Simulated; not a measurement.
# TiSiIr: from a guess to a relaxed structure

The task: take a trial cell of TiSiIr to zero force and stress.

Method: DFT PBE, scalar-relativistic, plane waves, PAW.

1 further run of the same task is left out (it didn't finish).

## Step 1: The starting structure

It takes space group Pnma (No. 62, orthorhombic). The conventional cell has a = 6.261 Å, b = 3.856 Å, c = 7.207 Å, α = 90.00°, β = 90.00°, γ = 90.00°. Around Ti (site symmetry m) lie 5 Si at 2.69 to 2.71 Å and 6 Ir at 2.88 to 2.91 Å. Around Si (site symmetry m) lie 4 Ir at 2.38 to 2.44 Å and 5 Ti at 2.69 to 2.71 Å. Around Ir (site symmetry m) lie 4 Si at 2.38 to 2.44 Å.

As a file:

```cif
data_structure
_symmetry_space_group_name_H-M 'P 1'
_symmetry_Int_Tables_number 1
_cell_length_a 6.2612
_cell_length_b 3.8565
_cell_length_c 7.2068
_cell_angle_alpha 90.000
_cell_angle_beta 90.000
_cell_angle_gamma 90.000
_cell_volume 174.02
loop_
_atom_site_label
_atom_site_type_symbol
_atom_site_fract_x
_atom_site_fract_y
_atom_site_fract_z
_atom_site_occupancy
Ti1 Ti 0.52309 0.25000 0.18003 1
Ti2 Ti 0.02309 0.25000 0.31997 1
Ti3 Ti 0.47691 0.75000 0.81997 1
Ti4 Ti 0.97691 0.75000 0.68003 1
Si1 Si 0.27261 0.25000 0.62345 1
Si2 Si 0.77261 0.25000 0.87655 1
Si3 Si 0.72739 0.75000 0.37655 1
Si4 Si 0.22739 0.75000 0.12345 1
Ir1 Ir 0.65637 0.25000 0.56223 1
Ir2 Ir 0.15637 0.25000 0.93777 1
Ir3 Ir 0.34363 0.75000 0.43777 1
Ir4 Ir 0.84363 0.75000 0.06223 1
```

The start is a polymorph listed in a database, not an invented cell.

## Step 2: Probe: one point on a coarse mesh

Contents of input.yaml:

```yaml
crystal:
  lattice:
    - [6.26124239, 0.0, 0.0]
    - [0.0, 3.85645509, 0.0]
    - [0.0, 0.0, 7.20684576]
  atoms:
    - { symbol: Ti, position: [0.52309212, 0.25, 0.18003345] }
    - { symbol: Ti, position: [0.02309212, 0.25, 0.31996655] }
    - { symbol: Ti, position: [0.47690788, 0.75, 0.81996655] }
    - { symbol: Ti, position: [0.97690788, 0.75, 0.68003345] }
    - { symbol: Si, position: [0.27260632, 0.25, 0.62344623] }
    - { symbol: Si, position: [0.77260632, 0.25, 0.87655377] }
    - { symbol: Si, position: [0.72739368, 0.75, 0.37655377] }
    - { symbol: Si, position: [0.22739368, 0.75, 0.12344623] }
    - { symbol: Ir, position: [0.65637099, 0.25, 0.56223184] }
    - { symbol: Ir, position: [0.15637099, 0.25, 0.93776816] }
    - { symbol: Ir, position: [0.34362901, 0.75, 0.43776816] }
    - { symbol: Ir, position: [0.84362901, 0.75, 0.06223184] }
basis:
  ecutwfc: 420
kpoints:
  mp_grid: { grid: [4, 4, 4] }
hamiltonian:
  xc: pbe
scf:
  occupations: { method: gaussian, width: 0.1 }
  lower_state_search: "off"
output:
  forces: true
  stress: true
  eigenvalues: true
```

Started as:

```sh
$ dft run input.yaml --threads 1 --pin off --max-ram 2560MiB --backend cpu --events-out ev --progress --plain --runs-dir out
```

Log, shortened:

```text
Warning: RAYON_NUM_THREADS=1 ignored (pool sized by the plan → 1); use --threads N
[...]
Pseudopotentials: kind: paw
Pseudopotential: Ti, paw, valence charge 12, recommended cutoff 420 eV (normal), Ti.paw
Pseudopotential: Si, paw, valence charge 4, recommended cutoff 420 eV (normal), Si.paw
Pseudopotential: Ir, paw, valence charge 17, recommended cutoff 420 eV (normal), Ir.paw
Functional definition: PBE
[...]
Crystal: 12 atoms, lattice volume = 174.018 Å³
Basis set: ecut = 420 eV, 3401 PW (Γ), exchange–correlation on 90×54×100 points (8 copies of the dense FFT grid, shifted against one another)
Bands: 80, of which v1, the nominal top of the filled ones, is band 66 counted from 1 (65 counted from 0)
Symmetry: 8 space group operations
Space group: Pnma (ITA 62), of the structure as read, at distance tolerance 5.6e-5 Å
k-points: 27 of 64
[...]
SCF iter   1: F=—  HF=-60295.086266 eV  |F-HF|=—  |Δ(HF+E_count)|=         —  Δρ=5.09e-3  dr2=3.07e-2  ethr=1.77e-3  ⟨swp⟩=5.6  Hψ=7371  notcnv=0
[...]
SCF iter   7: F=-60295.084595 eV  HF=-60295.084596 eV  |F-HF|=5.95e-9  |Δ(HF+E_count)|=   7.55e-9  Δρ=2.37e-6  dr2=9.59e-9  ethr=7.58e-11  ⟨swp⟩=8.5  Hψ=7483  notcnv=0
[...]
SCF converged after 7 iterations
Free energy (F): -60295.084595 eV
[...]
E sigma→0 (E₀):  -60295.059062 eV
Entropy (-TS):   -0.051067 eV (-4.256 meV/atom)
Fermi energy:    17.135206 eV
[...]
--- Forces (eV/Å), atoms counted from 1 ---
  atom   1  Ti    -0.05813256    -0.00000000    -0.06250953
  atom   2  Ti    -0.05813256     0.00000000     0.06250953
  atom   3  Ti     0.05813256     0.00000000     0.06250953
  atom   4  Ti     0.05813256    -0.00000000    -0.06250953
  atom   5  Si    -0.10421531     0.00000000     0.02130914
  atom   6  Si    -0.10421531     0.00000000    -0.02130914
  atom   7  Si     0.10421531    -0.00000000    -0.02130914
  atom   8  Si     0.10421531    -0.00000000     0.02130914
[...]
--- Stress (GPa, compression-positive) ---
        2.464810      -0.000000      -0.000000
       -0.000000       2.766677       0.000000
       -0.000000       0.000000       3.422017
  P = ⅓ Tr σ = 2.8845 GPa (28.845 kbar)
--- Band table (eV; the first three rows and the last of 27) ---
[...]
```

Wall time 19 s (1 thread of Arm Neoverse V2, shared host); peak memory 0.6 GiB.

From the probe: pressure 2.9 GPa, largest force 0.11 eV/Å, gap on this mesh none (metal). The coarse relaxation is skipped.

## Step 3: Spin check on a coarse mesh

Contents of input.yaml:

```yaml
crystal:
  lattice:
    - [6.26124239, 0.0, 0.0]
    - [0.0, 3.85645509, 0.0]
    - [0.0, 0.0, 7.20684576]
  atoms:
    - { symbol: Ti, position: [0.52309212, 0.25, 0.18003345], spin: 1.0 }
    - { symbol: Ti, position: [0.02309212, 0.25, 0.31996655], spin: 1.0 }
    - { symbol: Ti, position: [0.47690788, 0.75, 0.81996655], spin: 1.0 }
    - { symbol: Ti, position: [0.97690788, 0.75, 0.68003345], spin: 1.0 }
    - { symbol: Si, position: [0.27260632, 0.25, 0.62344623] }
    - { symbol: Si, position: [0.77260632, 0.25, 0.87655377] }
    - { symbol: Si, position: [0.72739368, 0.75, 0.37655377] }
    - { symbol: Si, position: [0.22739368, 0.75, 0.12344623] }
    - { symbol: Ir, position: [0.65637099, 0.25, 0.56223184], spin: 1.0 }
    - { symbol: Ir, position: [0.15637099, 0.25, 0.93776816], spin: 1.0 }
    - { symbol: Ir, position: [0.34362901, 0.75, 0.43776816], spin: 1.0 }
    - { symbol: Ir, position: [0.84362901, 0.75, 0.06223184], spin: 1.0 }
basis:
  ecutwfc: 420
kpoints:
  mp_grid: { grid: [4, 4, 4] }
hamiltonian:
  xc: pbe
scf:
  occupations: { method: gaussian, width: 0.1 }
  lower_state_search: "off"
output:
  forces: true
  stress: true
  eigenvalues: true
  populations: true
magnetization:
  spin_polarized: true
```

Started as:

```sh
$ dft run input.yaml --threads 1 --pin off --max-ram 2560MiB --backend cpu --events-out ev --progress --plain --runs-dir out
```

Log, shortened:

```text
[...]
SCF converged after 16 iterations
Magnetization: -0.0000 μB (66.0000 up, 66.0000 down)
Absolute magnetization: 0.0000 μB (∫|ρ↑−ρ↓|, with the PAW one-centre terms)
Spin contamination: 0.0000 ħ² per cell (⟨S²⟩ above its minimum at these occupations)
[...]
Free energy (F): -60295.084596 eV
[...]
E sigma→0 (E₀):  -60295.059062 eV
Entropy (-TS):   -0.051067 eV (-4.256 meV/atom)
Fermi energy:    17.135213 eV
[...]
--- Forces (eV/Å), atoms counted from 1 ---
  atom   1  Ti    -0.05813308     0.00000000    -0.06255012
  atom   2  Ti    -0.05813308     0.00000000     0.06255012
  atom   3  Ti     0.05813308     0.00000000     0.06255012
  atom   4  Ti     0.05813308    -0.00000000    -0.06255012
  atom   5  Si    -0.10423320     0.00000000     0.02130040
  atom   6  Si    -0.10423320     0.00000000    -0.02130040
  atom   7  Si     0.10423320    -0.00000000    -0.02130040
  atom   8  Si     0.10423320    -0.00000000     0.02130040
[...]
--- Stress (GPa, compression-positive) ---
        2.464777      -0.000000      -0.000000
       -0.000000       2.766642       0.000000
       -0.000000       0.000000       3.421917
  P = ⅓ Tr σ = 2.8844 GPa (28.844 kbar)
--- Band table (eV; the first three rows and the last of 54) ---
[...]
--- Löwdin populations: 12 sites ---
  site symbol       q [e]    m [muB]
     0     Ti     11.4790    -0.0000
     1     Ti     11.4790    -0.0000
     2     Ti     11.4790    -0.0000
     3     Ti     11.4790    -0.0000
     4     Si      4.4399    -0.0000
     5     Si      4.4399    -0.0000
     6     Si      4.4399    -0.0000
     7     Si      4.4399    -0.0000
     8     Ir     16.7084    -0.0000
     9     Ir     16.7084    -0.0000
    10     Ir     16.7084    -0.0000
    11     Ir     16.7084    -0.0000
  spilling = 0.011295 (of n_electrons = 132.000000)
```

It took 1.7 min on 1 thread of Arm Neoverse V2, shared host; peak memory 0.82 GiB.

By site:

```tsv
atom	Löwdin electrons
Ti1	11.48
Ti2	11.48
Ti3	11.48
Ti4	11.48
Si5	4.44
Si6	4.44
Si7	4.44
Si8	4.44
Ir9	16.71
Ir10	16.71
Ir11	16.71
Ir12	16.71
```

The Löwdin counts miss 1.49 of the 132 electrons, which the atomic orbitals do not span, so they are no charges.

The same cell is solved with trial moments on Ir and Ti. The largest site moment that stays is 0.00 μB and the cell's total 0.00 μB. The workflow keeps spin only above 0.25 μB on a site, so the next run goes without spin.

(Part 1 of 2 ends here.)
